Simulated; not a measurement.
# NiAgO2: from the listed structure to its properties, part 2 of 4

This session takes NiAgO2 and sets out to relax cell and atoms and see whether it has a gap, which orbitals make up the states near it and how charge is shared.

DFT r2SCAN, scalar-relativistic, plane waves, PAW. Earlier steps stand in the parts before.

### 3 Coarse relaxation

Input file input.yaml:

```yaml
crystal:
  lattice:
    - [2.9991629743, 0.0, 0.0]
    - [-1.4995814871, 2.5973513258, 0.0]
    - [0.0, 0.0, 12.315127]
  atoms:
    - { symbol: Ni, position: [0.0, 0.0, 0.5], spin: 1.18 }
    - { symbol: Ni, position: [0.0, 0.0, 0.0], spin: 1.18 }
    - { symbol: Ag, position: [0.66666667, 0.33333333, 0.75] }
    - { symbol: Ag, position: [0.33333333, 0.66666667, 0.25] }
    - { symbol: O, position: [0.33333333, 0.66666667, 0.418062] }
    - { symbol: O, position: [0.66666667, 0.33333333, 0.918062] }
    - { symbol: O, position: [0.66666667, 0.33333333, 0.581938] }
    - { symbol: O, position: [0.33333333, 0.66666667, 0.081938] }
basis:
  ecutwfc: 500
kpoints:
  mp_grid: { grid: [6, 6, 2] }
hamiltonian:
  xc: r2scan
scf:
  occupations: { method: gaussian, width: 0.1 }
output:
  forces: true
  stress: true
  eigenvalues: true
  populations: true
magnetization:
  spin_polarized: true
relax:
  adjacent_minimum: "off"
  f_tol: 0.05
  max_steps: 80
  cell: { stress_tol: 0.5 }
```

The run is started by

```sh
> dft run input.yaml --threads 2 --pin off --max-ram 5120MiB --backend cpu --events-out ev --progress --plain --runs-dir out
```

Standard output:

```text
Warning: RAYON_NUM_THREADS=2 ignored (pool sized by the plan → 2); use --threads N
Engine: dft, x86_64-unknown-linux-gnu
Pseudopotentials: kind: paw
Pseudopotential: Ni, paw, valence charge 18, recommended cutoff 500 eV (meta_gga), Ni.paw
Pseudopotential: Ag, paw, valence charge 19, recommended cutoff 500 eV (meta_gga), Ag.paw
Pseudopotential: O, paw, valence charge 6, recommended cutoff 500 eV (meta_gga), O.paw
Functional definition: r2SCAN
  parameter k0 = 0.174
  parameter k1 = 0.065
  parameter a1 = 4.9479
  exchange = r2scan_x(k0 = k0, k1 = k1, a1 = a1)
  correlation = r2scan_c
Crystal: 8 atoms, lattice volume = 95.933 Å³
Basis set: ecut = 500 eV, 2469 PW (Γ), exchange–correlation on 96×96×360 points (64 copies of the dense FFT grid, shifted against one another)
Bands: 61, of which v1, the nominal top of the filled ones, is band 49 counted from 1 (48 counted from 0)
Symmetry: 24 space group operations
Space group: P63/mmc (ITA 194), of the structure as read, at distance tolerance 4.6e-5 Å
Magnetic group: BNS 194.263 (UNI 1493), of the structure as read, at distance tolerance 4.6e-5 Å
k-points: 14 of 72
Non-local potential: Ni, projectors of the file, l = 0: 3, l = 1: 2, l = 2: 3, l = 3: 1
Non-local potential: Ag, projectors of the file, l = 0: 3, l = 1: 2, l = 2: 2, l = 3: 1
Non-local potential: O, projectors of the file, l = 0: 2, l = 1: 2, l = 2: 1
PAW form: soft (Blöchl's): semilocal exchange-correlation on the pseudo side does not see the compensation charge
PAW frozen core: Ni, regenerated for the run's functional (the file was generated under x = pbe(κ = 0.804, μ = 0.2195149727645171), c = pbe(β = 0.06672455060314922))
PAW frozen core: Ag, regenerated for the run's functional (the file was generated under x = pbe(κ = 0.804, μ = 0.2195149727645171), c = pbe(β = 0.06672455060314922))
PAW frozen core: O, regenerated for the run's functional (the file was generated under x = pbe(κ = 0.804, μ = 0.2195149727645171), c = pbe(β = 0.06672455060314922))
PAW one-centre angular grid: Ni, 590 points (default); XC on 160 Gauss nodes
PAW one-centre angular grid: Ag, 590 points (default); XC on 160 Gauss nodes
PAW one-centre angular grid: O, 302 points (default); XC on 160 Gauss nodes
Initial density: superposition of atomic densities (chi_scale 0.1, normalization cell, long waves kept (reshape's long-wave potential 0.63 eV rms))
Starting moments: Σ|m| = 2.36 μB on 2 of 8 sites
Initial wavefunctions: pseudopotential atomic-orbital guess
Functional: x = r2scan, c = r2scan; τ floored in thin density (d = 2e-4 eV/Å³)
SCF iter   1: F=—  HF=-29166.752817 eV  |F-HF|=—  |Δ(HF+E_count)|=         —  Δρ=7.78e-2 (↑5.36e-2 ↓7.78e-2)  dr2=1.22e1  dr2_τ=3.81e-2  dr2_m=2.82e-1  M=1.883 μB ∫|m|=1.988 μB  β_m=1.00  ethr=3.10e-3  ⟨swp⟩=5.5  Hψ=5646  notcnv=0  defer=8
Mixer restart at iter 1: flushing history
preconditioner: auto → Kerker (q_TF=auto, 2.738 Å⁻¹)  [metal: Δε(μ)=0.047 eV  Ē_g=12.293 eV  σ=0.100 eV  W_gap=0.26  n_scr=40 (ndim 8)  ℏωp=30.8 eV  f_vac=0.002  D(μ)=4.68/eV (n_scr^D=52)]
spin=Collinear: Kerker preconditioning applied to the charge; magnetization (m = ρ↑ − ρ↓) channel mixes plain (no charge-response kernel on spin).
SCF iter   2: F=—  HF=-29167.548229 eV  |F-HF|=—  |Δ(HF+E_count)|=   7.95e-1  Δρ=3.33e-2 (↑3.08e-2 ↓3.33e-2)  dr2=2.79e0  dr2_τ=3.78e-2  dr2_m=4.69e-2  M=2.000 μB ∫|m|=2.208 μB  β_m=1.00  ethr=3.10e-3  ⟨swp⟩=2.8  Hψ=3591  notcnv=0  defer=177  κ⁻¹=1.0e0(r=1)
SCF iter   3: F=—  HF=-29168.123993 eV  |F-HF|=—  |Δ(HF+E_count)|=   5.76e-1  Δρ=1.90e-2 (↑1.90e-2 ↓1.88e-2)  dr2=1.09e0  dr2_τ=1.02e-2  dr2_m=6.65e-4  M=2.000 μB ∫|m|=2.298 μB  β_m=1.00  ethr=2.84e-3  ⟨swp⟩=2.1  Hψ=2062  notcnv=0  defer=169  κ⁻¹=6.0e-2(r=2)
SCF iter   4: F=—  HF=-29168.574911 eV  |F-HF|=—  |Δ(HF+E_count)|=   4.51e-1  Δρ=9.39e-3 (↑9.39e-3 ↓9.04e-3)  dr2=3.87e-1  dr2_τ=2.52e-3  dr2_m=7.34e-4  M=2.000 μB ∫|m|=2.384 μB  β_m=1.00  ethr=1.11e-3  ⟨swp⟩=2.4  Hψ=1979  notcnv=0  defer=169  κ⁻¹=8.9e-3(r=3)
SCF iter   5: F=—  HF=-29168.597589 eV  |F-HF|=—  |Δ(HF+E_count)|=   2.27e-2  Δρ=5.19e-3 (↑5.00e-3 ↓5.19e-3)  dr2=1.13e-1  dr2_τ=1.05e-3  dr2_m=1.29e-3  M=2.000 μB ∫|m|=2.487 μB  β_m=1.00  ethr=3.95e-4  ⟨swp⟩=2.6  Hψ=3498  notcnv=0  defer=159  κ⁻¹=2.6e-3(r=4)
SCF iter   6: F=—  HF=-29168.576927 eV  |F-HF|=—  |Δ(HF+E_count)|=         —  Δρ=5.76e-3 (↑5.39e-3 ↓5.76e-3)  dr2=5.78e-2  dr2_τ=1.00e-3  dr2_m=3.13e-3  M=2.000 μB ∫|m|=2.596 μB  β_m=1.00  ethr=1.15e-4  ⟨swp⟩=2.9  Hψ=2810  notcnv=0  defer=159  κ⁻¹=2.6e-3(r=4)
SCF iter   7: F=—  HF=-29168.591984 eV  |F-HF|=—  |Δ(HF+E_count)|=   1.51e-2  Δρ=4.37e-3 (↑4.36e-3 ↓4.37e-3)  dr2=4.04e-2  dr2_τ=6.42e-4  dr2_m=2.23e-4  M=2.000 μB ∫|m|=2.613 μB  β_m=1.00  ethr=5.90e-5  ⟨swp⟩=1.0  Hψ=1718  notcnv=0  defer=159  κ⁻¹=2.7e-4(r=5)
SCF iter   8: F=—  HF=-29168.619924 eV  |F-HF|=—  |Δ(HF+E_count)|=   2.79e-2  Δρ=1.78e-3 (↑1.29e-3 ↓1.78e-3)  dr2=4.84e-3  dr2_τ=6.19e-5  dr2_m=4.13e-4  M=2.000 μB ∫|m|=2.635 μB  β_m=1.00  ethr=4.13e-5  ⟨swp⟩=2.3  Hψ=2922  notcnv=0  defer=159  κ⁻¹=7.3e-5(r=6)
SCF iter   9: F=—  HF=-29168.620278 eV  |F-HF|=—  |Δ(HF+E_count)|=   3.54e-4  Δρ=1.18e-3 (↑9.39e-4 ↓1.18e-3)  dr2=1.78e-3  dr2_τ=1.85e-5  dr2_m=5.72e-5  M=2.000 μB ∫|m|=2.631 μB  β_m=1.00  ethr=4.94e-6  ⟨swp⟩=2.0  Hψ=3242  notcnv=0  defer=157  κ⁻¹=1.1e-5(r=7)
SCF iter  10: F=—  HF=-29168.623080 eV  |F-HF|=—  |Δ(HF+E_count)|=   2.80e-3  Δρ=6.20e-4 (↑2.97e-4 ↓6.20e-4)  dr2=5.01e-4  dr2_τ=3.82e-6  dr2_m=4.02e-5  M=2.000 μB ∫|m|=2.611 μB  β_m=1.00  ethr=1.82e-6  ⟨swp⟩=2.0  Hψ=3130  notcnv=0  defer=157  κ⁻¹=3.1e-6(r=8)
SCF iter  11: F=—  HF=-29168.623212 eV  |F-HF|=—  |Δ(HF+E_count)|=   1.33e-4  Δρ=2.08e-4 (↑1.76e-4 ↓2.08e-4)  dr2=1.02e-4  dr2_τ=9.00e-7  dr2_m=1.25e-6  M=2.000 μB ∫|m|=2.605 μB  β_m=1.00  ethr=5.11e-7  ⟨swp⟩=2.1  Hψ=2076  notcnv=0  defer=157  κ⁻¹=1.8e-5(r=8)
SCF iter  12: F=—  HF=-29168.623225 eV  |F-HF|=—  |Δ(HF+E_count)|=   1.24e-5  Δρ=1.44e-4 (↑1.44e-4 ↓1.07e-4)  dr2=1.91e-5  dr2_τ=3.85e-7  dr2_m=1.74e-6  M=2.000 μB ∫|m|=2.601 μB  β_m=1.00  ethr=1.04e-7  ⟨swp⟩=2.0  Hψ=2826  notcnv=0  defer=157  κ⁻¹=1.6e-5(r=8)
SCF iter  13: F=—  HF=-29168.623255 eV  |F-HF|=—  |Δ(HF+E_count)|=   3.05e-5  Δρ=6.97e-5 (↑6.44e-5 ↓6.97e-5)  dr2=6.33e-6  dr2_τ=1.46e-7  dr2_m=1.51e-7  M=2.000 μB ∫|m|=2.601 μB  β_m=1.00  ethr=1.95e-8  ⟨swp⟩=2.0  Hψ=3072  notcnv=0  defer=157  κ⁻¹=7.4e-6(r=8)
SCF iter  14: F=—  HF=-29168.623272 eV  |F-HF|=—  |Δ(HF+E_count)|=   1.69e-5  Δρ=4.48e-5 (↑4.48e-5 ↓3.68e-5)  dr2=2.61e-6  dr2_τ=3.58e-8  dr2_m=7.05e-8  M=2.000 μB ∫|m|=2.600 μB  β_m=1.00  ethr=6.46e-9  ⟨swp⟩=2.0  Hψ=3070  notcnv=0  defer=157  κ⁻¹=6.8e-6(r=8)
SCF iter  15: F=—  HF=-29168.623275 eV  |F-HF|=—  |Δ(HF+E_count)|=   2.74e-6  Δρ=1.30e-5 (↑1.21e-5 ↓1.30e-5)  dr2=4.65e-7  dr2_τ=3.90e-9  dr2_m=5.57e-9  M=2.000 μB ∫|m|=2.600 μB  β_m=1.00  ethr=2.66e-9  ⟨swp⟩=2.1  Hψ=2956  notcnv=0  defer=157  κ⁻¹=9.4e-6(r=8)
SCF iter  16: F=—  HF=-29168.623275 eV  |F-HF|=—  |Δ(HF+E_count)|=   1.95e-7  Δρ=1.07e-5 (↑7.62e-6 ↓1.07e-5)  dr2=1.79e-7  dr2_τ=2.55e-9  dr2_m=6.92e-9  M=2.000 μB ∫|m|=2.600 μB  β_m=1.00  ethr=4.74e-10  ⟨swp⟩=2.1  Hψ=2492  notcnv=0  defer=157  κ⁻¹=1.1e-5(r=8)
SCF iter  17: F=—  HF=-29168.623275 eV  |F-HF|=—  |Δ(HF+E_count)|=   1.58e-7  Δρ=9.45e-6 (↑9.45e-6 ↓7.00e-6)  dr2=2.01e-7  dr2_τ=1.03e-9  dr2_m=2.36e-9  M=2.000 μB ∫|m|=2.600 μB  β_m=1.00  ethr=1.02e-10  ⟨swp⟩=11.0  Hψ=8060  notcnv=0  κ⁻¹=1.9e-5(r=8)
SCF iter  18: F=-29168.623275 eV  HF=-29168.623275 eV  |F-HF|=6.36e-8  |Δ(HF+E_count)|=   5.32e-8  Δρ=2.91e-6 (↑2.47e-6 ↓2.91e-6)  dr2=1.64e-8  dr2_τ=3.29e-10  dr2_m=2.89e-10  M=2.000 μB ∫|m|=2.600 μB  ethr=1.02e-10  ⟨swp⟩=2.9  Hψ=5100  notcnv=0
SCF 1 converged in 18 iterations: F = -29168.623275 eV  dr2 = 1.64e-8
relax step   1: F+E_penalty+E_count = -29168.62327500 eV  Δ(F+E_penalty+E_count) = +0.000e0 eV  max|allowed force component| = 6.730e-1 eV/Å  Δτ_max = 0.0000 Å  P = -8.637 GPa  Ω = 95.933 Å³  (18 SCF iters, dr2 threshold 1.00e-7 eV, accepted)
[... 20 lines left out ...]
relax step   2: F+E_penalty+E_count = -29168.77649569 eV  Δ(F+E_penalty+E_count) = -1.532e-1 eV  max|allowed force component| = 5.282e-1 eV/Å  Δτ_max = 0.0021 Å  P = -3.902 GPa  Ω = 92.525 Å³  energy of the carried Pulay correction = +3.190e-3 eV  (12 SCF iters, dr2 threshold 8.00e-7 eV, accepted)
[... 18 lines left out ...]
relax step   3: F+E_penalty+E_count = -29168.82894131 eV  Δ(F+E_penalty+E_count) = -5.245e-2 eV  max|allowed force component| = 9.240e-2 eV/Å  Δτ_max = 0.0172 Å  P = +1.143 GPa  Ω = 89.844 Å³  energy of the carried Pulay correction = +5.783e-3 eV  (12 SCF iters, dr2 threshold 8.00e-7 eV, accepted)
[... 16 lines left out ...]
relax step   4: F+E_penalty+E_count = -29168.83186479 eV  Δ(F+E_penalty+E_count) = -2.923e-3 eV  max|allowed force component| = 2.224e-4 eV/Å  Δτ_max = 0.0057 Å  P = -0.014 GPa  Ω = 90.470 Å³  energy of the carried Pulay correction = +5.171e-3 eV  (11 SCF iters, dr2 threshold 8.00e-7 eV, accepted)
[... 15 lines left out ...]
relax step   5: F+E_penalty+E_count = -29168.82678927 eV  Δ(F+E_penalty+E_count) = +5.076e-3 eV  max|allowed force component| = 3.225e-4 eV/Å  Δτ_max = 0.0000 Å  P = -0.017 GPa  Ω = 90.470 Å³  stress off target by 2.43e-2 GPa  SCF on the basis re-selected at this cell (its energy is not comparable with the rows above)  (11 SCF iters)
basis re-selected at this cell: Δ(F+E_penalty+E_count) = +5.076e-3 eV, ΔP = -0.003 GPa vs the last step (what re-selecting the basis moved, of the pressure what is left beyond the Pulay correction that the steps carried, after the strain that the cell walked since its last selection, with what the two solves' SCF thresholds leave and, on support functions, any second-order correction that the steps lacked; it is no measure of the basis error at this ecutwfc). This SCF's stress stands 2.43e-2 GPa from its target on what of the cell is left free (relax.cell.stress_tol is 5.00e-1 GPa) and its largest allowed force component is 3.22e-4 eV/Å (relax.f_tol is 5.00e-2 eV/Å): within both
an SCF from antiferromagnetic starting moments (-1.18, 1.18, 0.00, 0.00, 0.00, 0.00, 0.00, 0.00 Bohr magnetons, atom by atom) was not made, so that it is not known whether that order lies lower: the deck asks for what bars it, or types moments that do (magnetization.spin_polarized, in the input reference, names some of the keys), or the run goes by scf.lower_state_search: light, the default, which as a rule tries one only behind a close that has lost an order of both signs, or on which an open d or half-filled 4f shell of a PAW file has lost a moment that was set nearer to Hund's than to what is left; or, under a Hubbard U, one that names an f shell that the input leaves bare beside given moments, or a larger moment for a shell of low spin that is given one. standard, with a start from the atoms, tries one behind each close (in a relaxation, ahead of its steps or at their end). To set out from that order, type those moments (crystal.atoms[].spin; where shells were raised to Hund's moment, beside crystal.symmetry.detect: false) under scf.lower_state_search: light. The bands of the close that named these starting moments, or of the one ahead of a search that led to it (under cold or Methfessel-Paxton smearing those of the Gaussian ahead of it) read a cost of +17.32 meV for the turn to them, carried on from a small turn (+17.32 by the pairs of d shells alone)
SCF converged after 11 iterations
Stability not checked: this state was not tested for a lower state beside it, because the mixer in use, unlike msr1, does not test its closes by its own steps (another_mixer; see scf.mixing.algorithm and scf.lower_state_search)
Magnetization: 2.0000 μB (50.0000 up, 48.0000 down)
Absolute magnetization: 2.3433 μB (∫|ρ↑−ρ↓|, with the PAW one-centre terms)
Spin contamination: 0.2119 ħ² per cell (⟨S²⟩ above its minimum at these occupations)
Per-site moments (μB) at R_I (Å): [(0.9832657843207605, 0.8043512888843706), (0.9832657843207597, 0.80435128888437), (-0.03377472053314548, 0.8581038954659439), (-0.033774720533145355, 0.8581038954659439), (-0.0021541227216621854, 0.804351288884371), (-0.002154122721662231, 0.80435128888437), (-0.0021541227216623137, 0.8043512888843706), (-0.0021541227216623107, 0.8043512888843706)]
Free energy (F): -29168.826789 eV
Harris-Foulkes:  -29168.826789 eV  (|F-HF|=2.55e-9)
Internal energy: -29168.808691 eV  (E = F + TS)
E sigma→0 (E₀):  -29168.817740 eV
Entropy (-TS):   -0.018098 eV (-2.262 meV/atom)
Fermi energy:    12.687898 eV
--- Per-component energies (eV) ---
  E_band       = -1434.184222
  E_kinetic    = 2306.406996
  E_local      = -14572.805551  (includes V_loc(G=0)·N_el)
  E_nonlocal   = 1631.468795
  E_hartree    = 6197.133710
  E_xc         = -803.445075
  E_vxc        = -1173.605193  (∫ρ·V_xc dr)
  E_paw        = -11762.202084  (= ΣΔE_a)
  E_vpaw       = -2100.281698  (= ΣTr[D̂ρ^β])
  E_aug_tail   = 0.005128  (compensation charges beyond the density's cutoff)
  E_vtau       = 80.361009  (kinetic-family band-sum trace: ∫τ·v_τ [+ j·A + Jᵃ·Aᵃ] dr)
  E_ewald      = -12163.624088
  E_core_change = -1.746522  (= ΣΔE_core)
  E_smearing   = -0.018098  (= −TS)
  E_closure    = -0.000000  (closes the sum)
  Σ components = -29168.826789   (vs F -29168.826789, Δ=0.00e0)
--- Forces (eV/Å), atoms counted from 1 ---
  atom   1  Ni    -0.00000000     0.00000000     0.00000000
  atom   2  Ni    -0.00000000     0.00000000     0.00000000
  atom   3  Ag     0.00000000    -0.00000000    -0.00000000
  atom   4  Ag    -0.00000000     0.00000000     0.00000000
  atom   5  O     -0.00000000     0.00000000    -0.00032248
  atom   6  O      0.00000000    -0.00000000    -0.00032248
  atom   7  O      0.00000000    -0.00000000     0.00032248
  atom   8  O      0.00000000     0.00000000     0.00032248
  max |Σ_I F_I| component: 6.94e-18 eV/Å
--- Stress (GPa, compression-positive) ---
       -0.024266      -0.000000       0.000000
       -0.000000      -0.024266      -0.000000
        0.000000      -0.000000      -0.003234
  P = ⅓ Tr σ = -0.0173 GPa (-0.173 kbar)
--- Band table (eV; the first three rows and the last of 28) ---
  k-point 0 ↑: bands = ["-96.0408", "-96.0407", "-81.5597", "-81.5597", "-54.9490", "-54.9490", "-54.9489", "-54.9489", "-54.8106", "-54.8106", "-44.1845", "-44.1845", "-44.1204", "-44.1204", "-44.1203", "-44.1203", "-8.3604", "-8.2519", "-6.8649", "-6.6955", "4.6862", "5.8103", "6.5031", "6.5031", "6.5943", "6.5943", "6.7258", "6.8551", "7.3507", "8.1858", "8.1858", "8.1875", "8.1875", "8.6944", "8.6944", "9.1607", "9.1607", "9.2475", "9.8095", "9.8095", "9.8107", "9.8107", "10.3792", "10.3792", "10.4158", "10.9415", "10.9536", "10.9536", "13.2098", "13.2098", "13.4123", "13.4123", "14.2996", "15.5880", "17.7761", "19.2542", "21.4297", "22.1168", "24.4980", "24.7763", "29.9643"]
[... 3 lines left out ...]
--- Relaxed structure (4 steps of the walk, 4 accepted, 1 SCFs on fresh bases) ---
  F+E_penalty+E_count = -29168.82678927 eV   max|allowed force component| = 3.225e-4 eV/Å   (the final SCF, on the basis selected at the relaxed cell)
  cell:  # Å, volume = 90.4698 Å³
    - [2.922621000417314, -2.813063955893563e-11, -1.6823747258166104e-34]
    - [-1.461310500184295, 2.53106403200935, -2.0727711396459414e-34]
    - [-8.203424446540949e-34, -2.0724440707050817e-33, 12.230049273209602]
  atoms:
    - { symbol: Ni, position: [1.3102033924334847e-33, 2.7033769066443113e-35, 0.5000000000000001] }
    - { symbol: Ni, position: [2.9657597721358605e-34, 1.1354183002119785e-34, -2.0851645236921344e-35] }
    - { symbol: Ag, position: [0.6666666666666666, 0.33333333333333337, 0.75] }
    - { symbol: Ag, position: [0.3333333333333333, 0.6666666666666667, 0.25000000000000006] }
    - { symbol: O, position: [0.3333333333333333, 0.6666666666666667, 0.4200934985072465] }
    - { symbol: O, position: [0.6666666666666666, 0.33333333333333337, 0.9200934985072468] }
    - { symbol: O, position: [0.6666666666666666, 0.33333333333333337, 0.5799065014927536] }
    - { symbol: O, position: [0.3333333333333333, 0.6666666666666667, 0.07990650149275358] }
--- Löwdin populations: 8 sites ---
  site symbol       q [e]    m [muB]
     0     Ni     16.7227     0.9646
     1     Ni     16.7227     0.9646
     2     Ag     18.4185    -0.0183
     3     Ag     18.4185    -0.0183
     4      O      6.8416     0.0203
     5      O      6.8416     0.0203
     6      O      6.8416     0.0203
     7      O      6.8416     0.0203
  spilling = 0.003585 (of n_electrons = 98.000000)
```

Wall time 2.5 min (2 threads of Intel Xeon at 2.50GHz (Skylake/Cascade Lake), shared host); peak memory 0.78 GiB.

Step by step:

| step | energy from step 1 (eV/cell) | largest force component (eV/Å) | pressure (GPa) | volume (Å³) |
| --- | --- | --- | --- | --- |
| 1 | 0.0000 | 0.6730 | -8.64 | 95.93 |
| 2 | -0.1532 | 0.5282 | -3.90 | 92.52 |
| 3 | -0.2057 | 0.0924 | 1.14 | 89.84 |
| 4 | -0.2086 | 0.0002 | -0.01 | 90.47 |
| 5 | -0.2035 | 0.0003 | -0.02 | 90.47 |

Step 1 is the start. Step 5 repeats the geometry before it on a plane-wave basis chosen anew for that cell, so its energy need not be comparable with the rows above.

|  | before | after | change |
| --- | --- | --- | --- |
| a (Å) | 2.999 | 2.923 | -2.6 % |
| b (Å) | 2.999 | 2.923 | -2.6 % |
| c (Å) | 12.315 | 12.230 | -0.7 % |
| volume (Å³/atom) | 11.99 | 11.31 | -5.7 % |
| shortest distance (Å) | 2.004 | 1.950 | -2.7 % |
| space group (0.01 Å) | P6_3/mmc | P6_3/mmc | same |

Forces and stress were held to the start's 24 operations: a distortion of lower symmetry was not tested.

Per atom:

```csv
atom,moment in the atom's sphere (μB),Löwdin electrons
Ni1,0.98,16.72
Ni2,0.98,16.72
Ag3,-0.03,18.42
Ag4,-0.03,18.42
O5,0.00,6.84
O6,0.00,6.84
O7,0.00,6.84
O8,0.00,6.84
```

The Löwdin counts miss 0.35 of the 98 electrons, which the atomic orbitals do not span, so they are no charges.

[end of part 2 of 4]
